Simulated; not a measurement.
**An interface of Pd on Pt**

The task, for Pt: relax bulk Pd, strain Pd to the base's plane, then build the interface, and read its line-up and energy.

The COD entry's cell or inner coordinates are ideal or old and differ from later refinements, so a difference from it is no clean test against experiment.

Program: an electronic-structure code. Level of theory: DFT r2SCAN, scalar-relativistic, plane waves, PAW. These are calculated values, not measurements.

**Experimental background.**

From “Dislocation healing during hydrogen absorption and desorption in palladium”, 2022, arxiv:2204.14071, for a bulk crystal of Pd at 293.15 K: lattice constant a 3.8902 ± 0.0006 Å.

The runs below are set against these values where they give the same quantity.

### 1 The system as given

Symmetry: Fm-3m, No. 225, cubic system. Conventional cell: a = 3.940 Å, b = 3.940 Å, c = 3.940 Å, α = 90.00°, β = 90.00°, γ = 90.00°. Pt (site symmetry m-3m) is surrounded by 12 Pt at 2.79 Å.

Coordinates:

```
CELL_PARAMETERS angstrom
0.00000 1.97011 1.97011
1.97011 0.00000 1.97011
1.97011 1.97011 0.00000
ATOMIC_POSITIONS crystal
Pt 0.00000 0.00000 0.00000
```

This cell was relaxed beforehand with the same method: volume 15.29 Å³/atom, gap on the mesh none (metal).

### 2 The second crystal, Pd

It takes space group Fm-3m (No. 225, cubic). Conventional cell: a = 3.890 Å, b = 3.890 Å, c = 3.890 Å, α = 90.00°, β = 90.00°, γ = 90.00°. Around Pd (site symmetry m-3m) lie 12 Pd at 2.75 Å.

### 3 Probe: one point at the start (Pd)

Contents of input.yaml:

```yaml
crystal:
  lattice:
    - [0.0, -1.9449, -1.9449]
    - [1.9449, 0.0, -1.9449]
    - [1.9449, -1.9449, 0.0]
  atoms:
    - { symbol: Pd, position: [0.0, 0.0, 0.0] }
basis:
  ecutwfc: 500
kpoints:
  mp_grid: { grid: [8, 8, 8] }
hamiltonian:
  xc: r2scan
scf:
  occupations: { method: gaussian, width: 0.1 }
output:
  forces: true
  stress: true
  eigenvalues: true
```

Command:

```
dft run input.yaml --threads 2 --pin off --max-ram 6144MiB --backend cpu --events-out ev --progress --plain --runs-dir out
```

What it wrote, cut to the lines that bear on the results:

```text
[...]
SCF converged after 7 iterations
Free energy (F): -6985.723385 eV
[...]
E sigma→0 (E₀):  -6985.718361 eV
Entropy (-TS):   -0.010048 eV (-10.048 meV/atom)
Fermi energy:    19.768996 eV
[...]
--- Forces (eV/Å), atoms counted from 1 ---
  atom   1  Pd    -0.00000000    -0.00000000    -0.00000000
[...]
--- Stress (GPa, compression-positive) ---
        3.424418       0.000000      -0.000000
        0.000000       3.424418       0.000000
       -0.000000       0.000000       3.424418
  P = ⅓ Tr σ = 3.4244 GPa (34.244 kbar)
--- Band table (eV; the first three rows and the last of 29) ---
  k-point 0: bands = ["-66.7280", "-31.3911", "-31.3911", "-31.3911", "12.5223", "16.7735", "16.7735", "16.7735", "18.3909", "18.3909", "37.4365", "42.3600", "42.3600"]
[...]
```

Wall time 0.51 s (2 threads of Intel Xeon Platinum 8488C (Sapphire Rapids), shared host); peak memory 0.38 GiB.

The probe gives pressure 3.4 GPa, largest force 0.00 eV/Å, gap on this mesh none (metal). The gap decides the next run's mesh: 18×18×18 points.

### 4 The relaxation (Pd)

input.yaml, as its differences from that of step 3:

```diff
@@ -10,3 +10,3 @@
 kpoints:
-  mp_grid: { grid: [8, 8, 8] }
+  mp_grid: { grid: [18, 18, 18] }
 hamiltonian:
@@ -19 +19,10 @@
   eigenvalues: true
+  write_density: true
+  write_potential: true
+  elf: true
+  volumetric_format: npy
+relax:
+  adjacent_minimum: "off"
+  f_tol: 0.005
+  max_steps: 80
+  cell: { stress_tol: 0.05 }
```

Command:

```
dft run input.yaml --threads 2 --pin off --max-ram 6144MiB --backend cpu --events-out ev --progress --plain --runs-dir out
```

What it wrote:

```text
Warning: RAYON_NUM_THREADS=2 ignored (pool sized by the plan → 2); use --threads N
Engine: dft, x86_64-unknown-linux-gnu
Pseudopotentials: kind: paw
Pseudopotential: Pd, paw, valence charge 18, recommended cutoff 500 eV (meta_gga), Pd.paw
Functional definition: r2SCAN
  parameter k0 = 0.174
  parameter k1 = 0.065
  parameter a1 = 4.9479
  exchange = r2scan_x(k0 = k0, k1 = k1, a1 = a1)
  correlation = r2scan_c
Crystal: 1 atoms, lattice volume = 14.714 Å³
Basis set: ecut = 500 eV, 339 PW (Γ), exchange–correlation on 96×96×96 points (64 copies of the dense FFT grid, shifted against one another)
Bands: 13, of which v1, the nominal top of the filled ones, is band 9 counted from 1 (8 counted from 0)
Symmetry: 48 space group operations
Space group: Fm-3m (ITA 225), of the structure as read, at distance tolerance 2.5e-5 Å
k-points: 195 of 5832
Non-local potential: Pd, projectors of the file, l = 0: 2, l = 1: 2, l = 2: 2, l = 3: 1
PAW form: soft (Blöchl's): semilocal exchange-correlation on the pseudo side does not see the compensation charge
PAW frozen core: Pd, regenerated for the run's functional (the file was generated under x = pbe(κ = 0.804, μ = 0.2195149727645171), c = pbe(β = 0.06672455060314922))
PAW one-centre angular grid: Pd, 590 points (default); XC on 160 Gauss nodes
Initial density: superposition of atomic densities (neutral atoms: chi_scale 0, normalization atom), corrected by the library's trained network
Initial wavefunctions: pseudopotential atomic-orbital guess
Functional: x = r2scan, c = r2scan; τ floored in thin density (d = 2e-4 eV/Å³)
SCF iter   1: F=—  HF=-6985.736165 eV  |F-HF|=—  |Δ(HF+E_count)|=         —  Δρ=2.05e-2  dr2=4.44e-2  dr2_τ=9.81e-3  ethr=1.77e-3  ⟨swp⟩=5.2  Hψ=14939  notcnv=0
preconditioner: auto → none  [metal: Δε(μ)=0.009 eV  Ē_g=14.973 eV  σ=0.100 eV  W_gap=0.05  n_scr=8 (ndim 8)  ℏωp=30.6 eV  f_vac=0.000  D(μ)=2.17/eV (n_scr^D=26)  sad-step TF]
SCF iter   2: F=—  HF=-6985.742658 eV  |F-HF|=—  |Δ(HF+E_count)|=   6.49e-3  Δρ=9.17e-3  dr2=4.34e-3  dr2_τ=1.04e-3  ethr=2.47e-4  ⟨swp⟩=1.9  Hψ=4411  notcnv=0
SCF iter   3: F=—  HF=-6985.744351 eV  |F-HF|=—  |Δ(HF+E_count)|=   1.69e-3  Δρ=4.44e-3  dr2=2.61e-3  dr2_τ=1.33e-4  ethr=2.41e-5  ⟨swp⟩=2.0  Hψ=4128  notcnv=0
SCF iter   4: F=—  HF=-6985.743951 eV  |F-HF|=—  |Δ(HF+E_count)|=   4.00e-4  Δρ=9.75e-4  dr2=1.40e-4  dr2_τ=3.98e-6  ethr=1.45e-5  ⟨swp⟩=2.1  Hψ=3332  notcnv=0
SCF iter   5: F=—  HF=-6985.743964 eV  |F-HF|=—  |Δ(HF+E_count)|=   1.31e-5  Δρ=3.67e-4  dr2=1.62e-5  dr2_τ=9.58e-7  ethr=7.81e-7  ⟨swp⟩=2.1  Hψ=3702  notcnv=0
SCF iter   6: F=—  HF=-6985.743971 eV  |F-HF|=—  |Δ(HF+E_count)|=   6.34e-6  Δρ=1.45e-4  dr2=2.69e-6  dr2_τ=1.01e-7  ethr=9.02e-8  ⟨swp⟩=1.4  Hψ=2959  notcnv=0
SCF iter   7: F=—  HF=-6985.743970 eV  |F-HF|=—  |Δ(HF+E_count)|=   5.23e-7  Δρ=4.15e-5  dr2=2.31e-7  dr2_τ=6.89e-9  ethr=1.49e-8  ⟨swp⟩=2.1  Hψ=3645  notcnv=0
SCF iter   8: F=-6985.743970 eV  HF=-6985.743970 eV  |F-HF|=1.05e-8  |Δ(HF+E_count)|=   4.02e-8  Δρ=1.11e-5  dr2=1.58e-8  dr2_τ=5.57e-10  ethr=5.56e-10  ⟨swp⟩=7.2  Hψ=12787  notcnv=0
SCF 1 converged in 8 iterations: F = -6985.743970 eV  dr2 = 1.58e-8
relax step   1: F+E_penalty+E_count = -6985.74396994 eV  Δ(F+E_penalty+E_count) = +0.000e0 eV  max|allowed force component| = 0.000e0 eV/Å  Δτ_max = 0.0000 Å  P = +2.595 GPa  Ω = 14.714 Å³  (8 SCF iters, dr2 threshold 1.00e-7 eV, accepted)
Crystal: 1 atoms, lattice volume = 15.053 Å³
Basis set: ecut = 500 eV, 387 PW (Γ), exchange–correlation on 96×96×96 points (64 copies of the dense FFT grid, shifted against one another)
Initial density: handed on by an earlier stage of this run
Initial wavefunctions: those handed on with the density
iter 1 solved again at ethr=1.70e-5 eV; its pass at ethr=3.10e-3 eV (dr2=3.05e-3 eV) is discarded
SCF iter   1: F=—  HF=-6985.728103 eV  |F-HF|=—  |Δ(HF+E_count)|=         —  Δρ=4.60e-3  dr2=3.30e-3  dr2_τ=1.15e-2  ethr=1.70e-5  ⟨swp⟩=1.0  Hψ=17068  notcnv=0
preconditioner: auto → none  [metal: Δε(μ)=0.023 eV  Ē_g=14.666 eV  σ=0.100 eV  W_gap=0.13  n_scr=8 (ndim 8)  ℏωp=30.3 eV  f_vac=0.000  D(μ)=2.21/eV (n_scr^D=26)]
SCF iter   2: F=—  HF=-6985.745105 eV  |F-HF|=—  |Δ(HF+E_count)|=   1.70e-2  Δρ=5.01e-3  dr2=3.15e-3  dr2_τ=2.88e-4  ethr=1.70e-5  ⟨swp⟩=2.1  Hψ=3925  notcnv=0
SCF iter   3: F=—  HF=-6985.744241 eV  |F-HF|=—  |Δ(HF+E_count)|=   8.64e-4  Δρ=1.59e-3  dr2=2.60e-4  dr2_τ=1.93e-5  ethr=1.70e-5  ⟨swp⟩=2.2  Hψ=3575  notcnv=0
SCF iter   4: F=—  HF=-6985.744211 eV  |F-HF|=—  |Δ(HF+E_count)|=   2.99e-5  Δρ=8.03e-4  dr2=9.68e-5  dr2_τ=3.73e-6  ethr=1.44e-6  ⟨swp⟩=2.1  Hψ=3953  notcnv=0
SCF iter   5: F=—  HF=-6985.744195 eV  |F-HF|=—  |Δ(HF+E_count)|=   1.64e-5  Δρ=4.44e-4  dr2=2.92e-5  dr2_τ=7.64e-7  ethr=5.38e-7  ⟨swp⟩=1.0  Hψ=2559  notcnv=0
SCF iter   6: F=—  HF=-6985.744191 eV  |F-HF|=—  |Δ(HF+E_count)|=   4.48e-6  Δρ=2.47e-4  dr2=9.02e-6  dr2_τ=2.84e-7  ethr=1.62e-7  ⟨swp⟩=1.0  Hψ=2535  notcnv=0
SCF iter   7: F=—  HF=-6985.744189 eV  |F-HF|=—  |Δ(HF+E_count)|=   1.48e-6  Δρ=1.34e-4  dr2=2.64e-6  dr2_τ=9.51e-8  ethr=5.01e-8  ⟨swp⟩=1.0  Hψ=2535  notcnv=0
SCF iter   8: F=—  HF=-6985.744188 eV  |F-HF|=—  |Δ(HF+E_count)|=   5.70e-7  Δρ=4.09e-5  dr2=2.44e-7  dr2_τ=9.12e-9  ethr=1.46e-8  ⟨swp⟩=2.1  Hψ=3526  notcnv=0
SCF iter   9: F=-6985.744188 eV  HF=-6985.744188 eV  |F-HF|=3.36e-9  |Δ(HF+E_count)|=   5.62e-8  Δρ=5.77e-6  dr2=4.79e-9  dr2_τ=1.66e-10  ethr=5.56e-10  ⟨swp⟩=6.9  Hψ=12405  notcnv=0
SCF 2 converged in 9 iterations: F = -6985.744188 eV  dr2 = 4.79e-9
relax step   2: F+E_penalty+E_count = -6985.74418842 eV  Δ(F+E_penalty+E_count) = -2.185e-4 eV  max|allowed force component| = 0.000e0 eV/Å  Δτ_max = 0.0000 Å  P = -1.714 GPa  Ω = 15.053 Å³  energy of the carried Pulay correction = -6.015e-4 eV  (9 SCF iters, dr2 threshold 1.00e-7 eV, accepted)
Crystal: 1 atoms, lattice volume = 14.916 Å³
iter 1 solved again at ethr=2.53e-6 eV; its pass at ethr=3.10e-3 eV (dr2=4.55e-4 eV) is discarded
SCF iter   1: F=—  HF=-6985.742531 eV  |F-HF|=—  |Δ(HF+E_count)|=         —  Δρ=1.80e-3  dr2=4.96e-4  dr2_τ=1.82e-3  ethr=2.53e-6  ⟨swp⟩=2.1  Hψ=16762  notcnv=0
preconditioner: auto → none  [metal: Δε(μ)=0.023 eV  Ē_g=14.774 eV  σ=0.100 eV  W_gap=0.13  n_scr=8 (ndim 8)  ℏωp=30.4 eV  f_vac=0.000  D(μ)=2.18/eV (n_scr^D=26)]
SCF iter   2: F=—  HF=-6985.745322 eV  |F-HF|=—  |Δ(HF+E_count)|=   2.79e-3  Δρ=1.89e-3  dr2=4.45e-4  dr2_τ=4.08e-5  ethr=2.53e-6  ⟨swp⟩=2.1  Hψ=3882  notcnv=0
SCF iter   3: F=—  HF=-6985.745198 eV  |F-HF|=—  |Δ(HF+E_count)|=   1.24e-4  Δρ=5.90e-4  dr2=3.51e-5  dr2_τ=2.64e-6  ethr=2.47e-6  ⟨swp⟩=2.3  Hψ=3518  notcnv=0
SCF iter   4: F=—  HF=-6985.745193 eV  |F-HF|=—  |Δ(HF+E_count)|=   5.08e-6  Δρ=2.73e-4  dr2=1.12e-5  dr2_τ=4.14e-7  ethr=1.95e-7  ⟨swp⟩=2.2  Hψ=3941  notcnv=0
SCF iter   5: F=—  HF=-6985.745191 eV  |F-HF|=—  |Δ(HF+E_count)|=   1.83e-6  Δρ=1.50e-4  dr2=3.34e-6  dr2_τ=8.67e-8  ethr=6.22e-8  ⟨swp⟩=1.0  Hψ=2535  notcnv=0
SCF iter   6: F=—  HF=-6985.745191 eV  |F-HF|=—  |Δ(HF+E_count)|=   4.94e-7  Δρ=8.41e-5  dr2=1.04e-6  dr2_τ=3.23e-8  ethr=1.85e-8  ⟨swp⟩=1.0  Hψ=2535  notcnv=0
SCF iter   7: F=—  HF=-6985.745191 eV  |F-HF|=—  |Δ(HF+E_count)|=   1.79e-7  Δρ=4.16e-5  dr2=2.52e-7  dr2_τ=8.91e-9  ethr=5.77e-9  ⟨swp⟩=1.0  Hψ=2563  notcnv=0
SCF iter   8: F=-6985.745191 eV  HF=-6985.745191 eV  |F-HF|=1.36e-8  |Δ(HF+E_count)|=   5.41e-8  Δρ=1.16e-5  dr2=1.96e-8  dr2_τ=6.73e-10  ethr=5.56e-10  ⟨swp⟩=6.9  Hψ=12227  notcnv=0
SCF 3 converged in 8 iterations: F = -6985.745191 eV  dr2 = 1.96e-8
relax step   3: F+E_penalty+E_count = -6985.74519064 eV  Δ(F+E_penalty+E_count) = -1.002e-3 eV  max|allowed force component| = 0.000e0 eV/Å  Δτ_max = 0.0000 Å  P = -0.053 GPa  Ω = 14.916 Å³  energy of the carried Pulay correction = -3.606e-4 eV  (8 SCF iters, dr2 threshold 1.00e-7 eV, accepted)
Crystal: 1 atoms, lattice volume = 14.912 Å³
iter 1 solved again at ethr=3.69e-9 eV; its pass at ethr=3.10e-3 eV (dr2=6.64e-7 eV) is discarded
SCF iter   1: F=—  HF=-6985.745196 eV  |F-HF|=—  |Δ(HF+E_count)|=         —  Δρ=6.89e-5  dr2=7.25e-7  dr2_τ=1.78e-6  ethr=3.69e-9  ⟨swp⟩=1.7  Hψ=15785  notcnv=0
preconditioner: auto → none  [metal: Δε(μ)=0.024 eV  Ē_g=14.774 eV  σ=0.100 eV  W_gap=0.13  n_scr=8 (ndim 8)  ℏωp=30.4 eV  f_vac=0.000  D(μ)=2.18/eV (n_scr^D=26)]
SCF iter   2: F=—  HF=-6985.745199 eV  |F-HF|=—  |Δ(HF+E_count)|=   2.70e-6  Δρ=6.58e-5  dr2=5.31e-7  dr2_τ=5.32e-8  ethr=3.69e-9  ⟨swp⟩=2.1  Hψ=3835  notcnv=0
SCF iter   3: F=—  HF=-6985.745199 eV  |F-HF|=—  |Δ(HF+E_count)|=   1.50e-7  Δρ=1.82e-5  dr2=3.11e-8  dr2_τ=2.58e-9  ethr=2.95e-9  ⟨swp⟩=2.5  Hψ=3648  notcnv=0
SCF iter   4: F=—  HF=-6985.745199 eV  |F-HF|=—  |Δ(HF+E_count)|=   2.46e-9  Δρ=9.01e-6  dr2=1.21e-8  dr2_τ=4.65e-10  ethr=3.90e-11  ⟨swp⟩=6.8  Hψ=11989  notcnv=0
SCF iter   5: F=-6985.745199 eV  HF=-6985.745199 eV  |F-HF|=2.32e-9  |Δ(HF+E_count)|=   2.07e-9  Δρ=4.82e-6  dr2=3.44e-9  dr2_τ=8.31e-11  ethr=3.90e-11  ⟨swp⟩=6.0  Hψ=11236  notcnv=0
SCF 4 converged in 5 iterations: F = -6985.745199 eV  dr2 = 3.44e-9
relax step   4: F+E_penalty+E_count = -6985.74519900 eV  Δ(F+E_penalty+E_count) = -8.357e-6 eV  max|allowed force component| = 0.000e0 eV/Å  Δτ_max = 0.0000 Å  P = +0.001 GPa  Ω = 14.912 Å³  energy of the carried Pulay correction = -3.529e-4 eV  (5 SCF iters, dr2 threshold 7.02e-9 eV, accepted)
Initial wavefunctions: pseudopotential atomic-orbital guess (no wavefunctions were taken with the density)
iter 1 solved again at ethr=4.08e-8 eV; its pass at ethr=3.10e-3 eV (dr2=7.34e-6 eV) is discarded
SCF iter   1: F=—  HF=-6985.745558 eV  |F-HF|=—  |Δ(HF+E_count)|=         —  Δρ=7.34e-5  dr2=1.15e-7  dr2_τ=6.95e-7  ethr=4.08e-8  ⟨swp⟩=2.3  Hψ=20741  notcnv=0
SCF iter   2: F=—  HF=-6985.745559 eV  |F-HF|=—  |Δ(HF+E_count)|=   3.21e-7  Δρ=3.64e-5  dr2=3.87e-8  dr2_τ=3.14e-8  ethr=6.39e-10  ⟨swp⟩=2.2  Hψ=3986  notcnv=0
SCF iter   3: F=—  HF=-6985.745559 eV  |F-HF|=—  |Δ(HF+E_count)|=   4.70e-8  Δρ=1.47e-5  dr2=1.97e-8  dr2_τ=4.20e-9  ethr=2.15e-10  ⟨swp⟩=2.0  Hψ=3530  notcnv=0
SCF iter   4: F=—  HF=-6985.745559 eV  |F-HF|=—  |Δ(HF+E_count)|=   1.17e-9  Δρ=1.85e-6  dr2=1.29e-10  dr2_τ=1.12e-10  ethr=1.10e-10  ⟨swp⟩=2.3  Hψ=3760  notcnv=0
SCF iter   5: F=-6985.745559 eV  HF=-6985.745559 eV  |F-HF|=1.09e-11  |Δ(HF+E_count)|=  4.04e-10  Δρ=1.33e-7  dr2=9.71e-13  dr2_τ=3.05e-12  ethr=1.00e-12  ⟨swp⟩=3.4  Hψ=11191  notcnv=0
SCF 5 converged in 5 iterations: F = -6985.745559 eV  dr2 = 9.71e-13
relax step   5: F+E_penalty+E_count = -6985.74555877 eV  Δ(F+E_penalty+E_count) = -3.598e-4 eV  max|allowed force component| = 0.000e0 eV/Å  Δτ_max = 0.0000 Å  P = +0.016 GPa  Ω = 14.912 Å³  stress off target by 1.56e-2 GPa  SCF on the basis re-selected at this cell (its energy is not comparable with the rows above)  (5 SCF iters)
basis re-selected at this cell: Δ(F+E_penalty+E_count) = -3.598e-4 eV, ΔP = +0.015 GPa vs the last step (what re-selecting the basis moved, of the pressure what is left beyond the Pulay correction that the steps carried, after the strain that the cell walked since its last selection, with what the two solves' SCF thresholds leave and, on support functions, any second-order correction that the steps lacked; it is no measure of the basis error at this ecutwfc). This SCF's stress stands 1.56e-2 GPa from its target on what of the cell is left free (relax.cell.stress_tol is 5.00e-2 GPa) and its largest allowed force component is 0.00e0 eV/Å (relax.f_tol is 5.00e-3 eV/Å): within both
SCF converged after 5 iterations
Free energy (F): -6985.745559 eV
Harris-Foulkes:  -6985.745559 eV  (|F-HF|=1.09e-11)
Internal energy: -6985.734672 eV  (E = F + TS)
E sigma→0 (E₀):  -6985.740115 eV
Entropy (-TS):   -0.010887 eV (-10.887 meV/atom)
Fermi energy:    19.300820 eV
--- Per-component energies (eV) ---
  E_band       = -158.929342
  E_kinetic    = 515.268563
  E_local      = -1768.272835  (includes V_loc(G=0)·N_el)
  E_nonlocal   = 217.693696
  E_hartree    = 719.723215
  E_xc         = -160.262612
  E_vxc        = -232.415078  (∫ρ·V_xc dr)
  E_paw        = -3772.088143  (= ΣΔE_a)
  E_vpaw       = -347.733044  (= ΣTr[D̂ρ^β])
  E_aug_tail   = 0.000112  (compensation charges beyond the density's cutoff)
  E_vtau       = 17.082824  (kinetic-family band-sum trace: ∫τ·v_τ [+ j·A + Jᵃ·Aᵃ] dr)
  E_ewald      = -2737.344582
  E_core_change = -0.452087  (= ΣΔE_core)
  E_smearing   = -0.010887  (= −TS)
  E_closure    = -0.000000  (closes the sum)
  Σ components = -6985.745559   (vs F -6985.745559, Δ=0.00e0)
--- Forces (eV/Å), atoms counted from 1 ---
  atom   1  Pd    -0.00000000    -0.00000000     0.00000000
  max |Σ_I F_I| component: 2.47e-32 eV/Å
--- Stress (GPa, compression-positive) ---
        0.015592       0.000000       0.000000
        0.000000       0.015592      -0.000000
        0.000000      -0.000000       0.015592
  P = ⅓ Tr σ = 0.0156 GPa (0.156 kbar)
--- Band table (eV; the first three rows and the last of 195) ---
  k-point 0: bands = ["-67.1029", "-31.7714", "-31.7714", "-31.7714", "12.2581", "16.4436", "16.4436", "16.4436", "18.0182", "18.0182", "37.0656", "41.9281", "41.9281"]
  k-point 1: bands = ["-67.1013", "-31.7842", "-31.7732", "-31.7732", "12.3740", "16.4035", "16.4833", "16.4833", "17.9991", "17.9991", "37.1862", "41.1968", "42.0596"]
  k-point 2: bands = ["-67.0965", "-31.8210", "-31.7785", "-31.7785", "12.7078", "16.3050", "16.5868", "16.5868", "17.9605", "17.9605", "37.4559", "39.6764", "42.4362"]
  k-point 194: bands = ["-67.0293", "-32.0676", "-32.0263", "-31.9303", "14.9119", "15.5517", "16.3127", "17.9918", "19.6060", "27.8985", "29.4354", "30.1864", "31.4934"]
--- Relaxed structure (4 steps of the walk, 4 accepted, 1 SCFs on fresh bases) ---
  F+E_penalty+E_count = -6985.74555877 eV   max|allowed force component| = 0.000e0 eV/Å   (the final SCF, on the basis selected at the relaxed cell)
  cell:  # Å, volume = 14.9118 Å³
    - [1.042958962983316e-34, -1.9535908991002142, -1.9535908991002142]
    - [1.9535908991002142, -3.4393761222045233e-34, -1.9535908991002142]
    - [1.9535908991002142, -1.9535908991002142, -1.2977275646280954e-34]
  atoms:
    - { symbol: Pd, position: [-0.0, 0.0, 0.0] }
```

It took 8.1 s on 2 threads of Intel Xeon Platinum 8488C (Sapphire Rapids), shared host; peak memory 0.45 GiB.

Step by step:

| step | energy from step 1 (eV/cell) | largest force component (eV/Å) | pressure (GPa) | volume (Å³) |
| --- | --- | --- | --- | --- |
| 1 | 0.0000 | 0.0000 | 2.59 | 14.71 |
| 2 | -0.0002 | 0.0000 | -1.71 | 15.05 |
| 3 | -0.0012 | 0.0000 | -0.05 | 14.92 |
| 4 | -0.0012 | 0.0000 | 0.00 | 14.91 |
| 5 | -0.0016 | 0.0000 | 0.02 | 14.91 |

Step 1 is the start. Step 5 repeats the geometry before it on a plane-wave basis chosen anew for that cell, so its energy need not be comparable with the rows above.

Lengths and angles in the start's conventional setting:

|  | before | after | change |
| --- | --- | --- | --- |
| a (Å) | 3.890 | 3.907 | +0.4 % |
| b (Å) | 3.890 | 3.907 | +0.4 % |
| c (Å) | 3.890 | 3.907 | +0.4 % |
| volume (Å³/atom) | 14.71 | 14.91 | +1.3 % |
| shortest distance (Å) | 2.751 | 2.763 | +0.4 % |
| space group (0.01 Å) | Fm-3m | Fm-3m | same |

Forces and stress were held to the start's 48 operations: a distortion of lower symmetry was not tested.

The maps below are laid out on this run's own conventional cell (a, b, c = 3.907, 3.907, 3.907 Å).

Density in a lattice plane of the grid's cell (edges 3.91 and 3.91 Å, at 0.000 of the third edge), which holds Pd.

Ten even steps from ' ' (0.12 e/Å³) to '@' (13.77 e/Å³):
```
@@@@##++--..                          ..--++##@@
####++--..                              ..--++##
==--::..                                  ..::--
......                                      ....
                                                
                    ..........                  
                  ..::--==--::..                
                ..--++######++--..              
              ..--++##@@@@@@##++--..            
              ..--**%%@@@@@@%%**--..            
              ..--++##@@@@@@##++--..            
                ..--++######++--..              
                  ..::--==--::..                
                    ..........                  
                                                
......                                      ....
==--::..                                  ..::--
####++--..                              ..--++##
@@@@##++--..                          ..--++##@@
@@@@%%**--..                          ..--**%%@@
```
Columns run along the first of these edges and rows up along the second, over one cell in 24 and 20 even steps from the bottom left corner. Atoms in the plane (fractional): Pd at (0.00, 0.00), Pd at (0.50, 0.50).

ELF in the same plane.

Ten even steps from '0' (0.14) to '9' (0.57):
```
357997310000000001379975
789975210000000001257998
999753110000000001135799
876431111111111111113467
433211111233432211111223
111111113467876431111111
000001135799999753110000
000001257998789975210000
000001379975357997310000
000001479863136897410000
000001379975357997310000
000001257998789975210000
000001135799999753110000
111111113467876431111111
432211111223433211111233
876431111111111111113467
999753110000000001135799
789975210000000001257998
357997310000000001379975
136897410000000001479863
```
Columns run along the first of these edges and rows up along the second, over one cell in 24 and 20 even steps from the bottom left corner. Atoms in the plane (fractional): Pd at (0.00, 0.00), Pd at (0.50, 0.50).

Both are smooth fields of the valence electrons: close to the nuclei they are not physical.

(Part 1 of 3 ends here.)
